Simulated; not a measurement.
**SiGePH+ (quartet): correlated methods under varied settings**

What do other methods and options give for SiGePH+ (quartet) at this geometry, and how long do they take?

Program: an electronic-structure code, Gaussian basis. Level of theory: the settings change from run to run. These are calculated values, not measurements.

25 further runs of the same task are left out: 13 that didn't finish, 12 set aside as unsound or not needed.

## (1) The geometry

The geometry is a PBE0/def2-TZVP stationary point (not a proven minimum) of the parent state, kept for this charge and spin. No spin-orbit coupling is included. The filled d shell of Ge may be among the frozen orbitals whatever the setting's name suggests; the logs give the count.

4 atoms, charge 1, spin multiplicity 4.

Atoms are counted from 1 here; the program's logs count them from 0.

Bond lengths: Ge1–Si2 2.558 Å, Ge1–P3 2.213 Å, Si2–P3 2.167 Å, Si2–H4 1.507 Å. Angles: Si2–Ge1–P3 53.4°, Ge1–Si2–P3 55.1°, Ge1–Si2–H4 110.3°, P3–Si2–H4 121.4°, Ge1–P3–Si2 71.5°.

## (2) CCSD on UHF/cc-pVDZ

in.yaml

```yaml
crystal:
  periodic: [false, false, false]
  atoms:
    - {symbol: Ge, position_ang: [0.009806, 0.202438, 0.942821]}
    - {symbol: Si, position_ang: [-0.104787, 0.777489, -1.547135]}
    - {symbol: P, position_ang: [0.035461, -1.230007, -0.744318]}
    - {symbol: H, position_ang: [1.123418, 1.544418, -1.964550]}
basis:
  gaussian: {orbitals: cc-pVDZ}
total_charge: 1
magnetization: {spin_polarized: true, initial_magnetization: 3}
correlation: {method: ccsd, electrons: outside_noble_gas}
accuracy: high
scf: {lower_state_search: light}
```

Launch:

```bash
$ dft run in.yaml --threads 1 --pin off --events-out ev --progress --plain --max-ram 2393MiB
```

The program printed, cut to the lines that bear on the results:

```text
Functional definition: HF
  name "HF"
  cite "Fock, Z. Phys. 61, 126 (1930) doi:10.1007/BF01340294"
  parent pbe
[...]
1445 factors; integrals over basis functions are off by at most 4.4e-9 eV
[...]
mean field -73613.53697203 eV, -2705.2475866747 hartree, gradient 5.7e-8 eV, S^2 3.850242; 18 other end points of the search recorded, 0 dependent functions left out
determinant -73613.53697203 eV, -2705.2475866747 hartree, with singles and doubles -73620.56943000 eV, -2705.5060247383 hartree
determinant -73613.30517460 eV, -2705.2390682762 hartree, with singles and doubles -73620.64973411 eV, -2705.5089758597 hartree
determinant -73611.87203422 eV, -2705.1864013386 hartree, with singles and doubles -73618.87445161 eV, -2705.4437354313 hartree
determinant -73611.52006953 eV, -2705.1734668748 hartree, with singles and doubles -73618.72885950 eV, -2705.4383850200 hartree
determinant -73611.49208624 eV, -2705.1724385078 hartree, with singles and doubles -73618.48071399 eV, -2705.4292658407 hartree
determinant -73611.45703835 eV, -2705.1711505218 hartree, with singles and doubles -73618.61385523 eV, -2705.4341586911 hartree
determinant -73611.40938940 eV, -2705.1693994552 hartree, with singles and doubles -73618.64137200 eV, -2705.4351699137 hartree
determinant -73611.13316901 eV, -2705.1592485431 hartree, with singles and doubles -73617.73316907 eV, -2705.4017940715 hartree
determinant -73610.82205687 eV, -2705.1478153826 hartree, with singles and doubles -73618.09897832 eV, -2705.4152373134 hartree
determinant -73613.53697203 eV, -2705.2475866747 hartree, with singles and doubles -73620.65578193 eV, -2705.5091981131 hartree
determinant -73613.30517460 eV, -2705.2390682762 hartree, with singles and doubles -73620.67769345 eV, -2705.5100033467 hartree
24 core orbitals not correlated: weight in the atoms' cores, before any rotation towards them, 0.999 or more for the frozen orbitals, at most 0.000 for the correlated occupied ones
reference -73613.30517460 eV, -2705.2390682762 hartree; 8, 5 occupied and 36, 39 virtual orbitals, 1445 factors
second order -6.32764830 eV of doubles, -0.00000000 eV of singles
cycle   1  -7.37251747 eV  change    1.4e-6 eV  update   3.2e-6
[...]
cycle  27  -7.37251638 eV  change  -1.6e-10 eV  update   1.5e-9
Total energy: -73620.67769098 eV, -2705.5100032558 hartree
```

Wall time 81 s (1 thread of Arm Neoverse V2, shared host); peak memory 0.27 GiB.

From the report: ⟨S²⟩ of the determinant 3.843 (pure quartet: 3.75); correlation -7.3725 eV; T1 0.074; largest double amplitude 0.06.

## (3) BCCD/def2-SVP

Edit in.yaml of step 2 so:

```diff
@@ -8,7 +8,7 @@
 basis:
-  gaussian: {orbitals: cc-pVDZ}
+  gaussian: {orbitals: def2-SVP}
 total_charge: 1
 magnetization: {spin_polarized: true, initial_magnetization: 3}
-correlation: {method: ccsd, electrons: outside_noble_gas}
-accuracy: high
-scf: {lower_state_search: light}
+hamiltonian: {xc: {name: PBE}}
+correlation: {method: bccd, electrons: outside_noble_gas}
+scf: {lower_state_search: off}
```

The command is unchanged.

The program printed, cut to the lines that bear on the results:

```text
Functional definition: PBE
  name "PBE"
  cite "Perdew, Burke & Ernzerhof, Phys. Rev. Lett. 77, 3865 (1996) doi:10.1103/PhysRevLett.77.3865"
  parent pbe
[...]
693 factors; integrals over basis functions are off by at most 8.8e-4 eV
[...]
mean field -73660.85723721 eV, -2706.9865743451 hartree, gradient 9.2e-6 eV, S^2 3.754688; 0 other end points of the search recorded, 0 dependent functions left out
24 core orbitals not correlated: weight in the atoms' cores, before any rotation towards them, 0.999 or more for the frozen orbitals, at most 0.000 for the correlated occupied ones
reference -73600.28885942 eV, -2704.7607275160 hartree; 8, 5 occupied and 41, 44 virtual orbitals, 693 factors
second order -7.13161020 eV of doubles, -0.42281135 eV of singles
cycle   1  -7.62349046 eV  change   -7.7e-2 eV  update   1.1e-1
[...]
cycle  22  -7.98036982 eV  change   -1.3e-5 eV  update   7.9e-6
Total energy: -73608.26922924 eV, -2705.0540006976 hartree
Checks for a lower state left out: stability, starts, cluster_reference, orbital_swaps, neighbouring_geometries, increment
```

Wall time 5.5 s (1 thread of Arm Neoverse V2, shared host).

From the report: ⟨S²⟩ of the determinant 3.755 (pure quartet: 3.75); correlation -7.9804 eV; largest double amplitude 0.08.

## (4) HF/def2-SVP

Edit in.yaml of step 3 so:

```diff
@@ -11,4 +11,4 @@
 magnetization: {spin_polarized: true, initial_magnetization: 3}
-hamiltonian: {xc: {name: PBE}}
-correlation: {method: bccd, electrons: outside_noble_gas}
-scf: {lower_state_search: off}
+hamiltonian: {xc: hf}
+accuracy: high
+output: {orbitals: {seedname: orbitals}}
```

Same command.

The program printed, cut to the lines that bear on the results:

```text
Functional definition: HF
  name "HF"
  cite "Fock, Z. Phys. 61, 126 (1930) doi:10.1007/BF01340294"
  parent pbe
[...]
1347 factors; integrals over basis functions are off by at most 4.1e-9 eV
[...]
mean field -73601.59045378 eV, -2704.8085602267 hartree, gradient 2.5e-8 eV, S^2 3.851502; 1 other end points of the search recorded, 0 dependent functions left out
reference -73601.59045378 eV, -2704.8085602267 hartree; 32, 29 occupied and 41, 44 virtual orbitals, 1347 factors
Total energy: -73601.59045378 eV, -2704.8085602267 hartree
```

It took 8.5 s on 1 thread of Arm Neoverse V2, shared host; peak memory 0.26 GiB.

From the report: ⟨S²⟩ of the determinant 3.852 (pure quartet: 3.75).

## (5) CCSD on ROHF/6-31G*

Edit in.yaml of step 4 so:

```diff
@@ -8,7 +8,5 @@
 basis:
-  gaussian: {orbitals: def2-SVP}
+  gaussian: {orbitals: "6-31G*"}
 total_charge: 1
-magnetization: {spin_polarized: true, initial_magnetization: 3}
-hamiltonian: {xc: hf}
-accuracy: high
-output: {orbitals: {seedname: orbitals}}
+magnetization: {spin_polarized: false, initial_magnetization: 3}
+correlation: {method: ccsd, electrons: outside_noble_gas, diis_vectors: 12}
```

The command is unchanged.

The program printed, cut to the lines that bear on the results:

```text
Functional definition: HF
  name "HF"
  cite "Fock, Z. Phys. 61, 126 (1930) doi:10.1007/BF01340294"
  parent pbe
[...]
672 factors; integrals over basis functions are off by at most 8.5e-4 eV
[...]
mean field -73605.42956975 eV, -2704.9496451363 hartree, gradient 2.0e-6 eV, S^2 3.750000; 7 other end points of the search recorded, 0 dependent functions left out
[...]
determinant -73605.42956975 eV, -2704.9496451363 hartree, with singles and doubles -73612.19804411 eV, -2705.1983819811 hartree
determinant -73603.30823875 eV, -2704.8716876598 hartree, with singles and doubles -73610.66305876 eV, -2705.1419723098 hartree
determinant -73603.26112859 eV, -2704.8699563933 hartree, with singles and doubles -73610.15147377 eV, -2705.1231719085 hartree
24 core orbitals not correlated: weight in the atoms' cores, before any rotation towards them, 1.000 or more for the frozen orbitals, at most 0.000 for the correlated occupied ones
reference -73605.42956975 eV, -2704.9496451363 hartree; 8, 5 occupied and 43, 46 virtual orbitals, 672 factors
second order -5.60181229 eV of doubles, -0.09334646 eV of singles
cycle   1  -6.76871494 eV  change   -2.4e-4 eV  update   7.1e-3
[...]
cycle  16  -6.73797061 eV  change   -1.0e-5 eV  update   1.1e-5
Total energy: -73612.16754036 eV, -2705.1972609890 hartree
```

Wall time 38 s (1 thread of Arm Neoverse V2, shared host).

From the report: correlation -6.7380 eV; T1 0.119; largest double amplitude 0.06.

## (6) The runs in one table

| level | correlated | functions | energy (eV) | time |
| --- | --- | --- | --- | --- |
| CCSD on UHF/cc-pVDZ | outside noble gas | 68 | -73620.6777 | 81 s |
| BCCD/def2-SVP (on PBE orbitals) | outside noble gas | 73 | -73608.2692 | 5.5 s |
| HF/def2-SVP |  | 73 | -73601.5905 | 8.5 s |
| CCSD on ROHF/6-31G* | outside noble gas | 75 | -73612.1675 | 38 s |

## (7) What came out

| quantity | value |
| --- | --- |
| runs | 4 |
| quickest | BCCD/def2-SVP (on PBE orbitals), 5.5 s |
| slowest | CCSD on UHF/cc-pVDZ, 81 s |

In words: Total energies in different bases, with other cores or another treatment of relativity can't be set against each other. CCSD on UHF/cc-pVDZ took 15 times as long as BCCD/def2-SVP (on PBE orbitals); the jobs differ in more than the method.
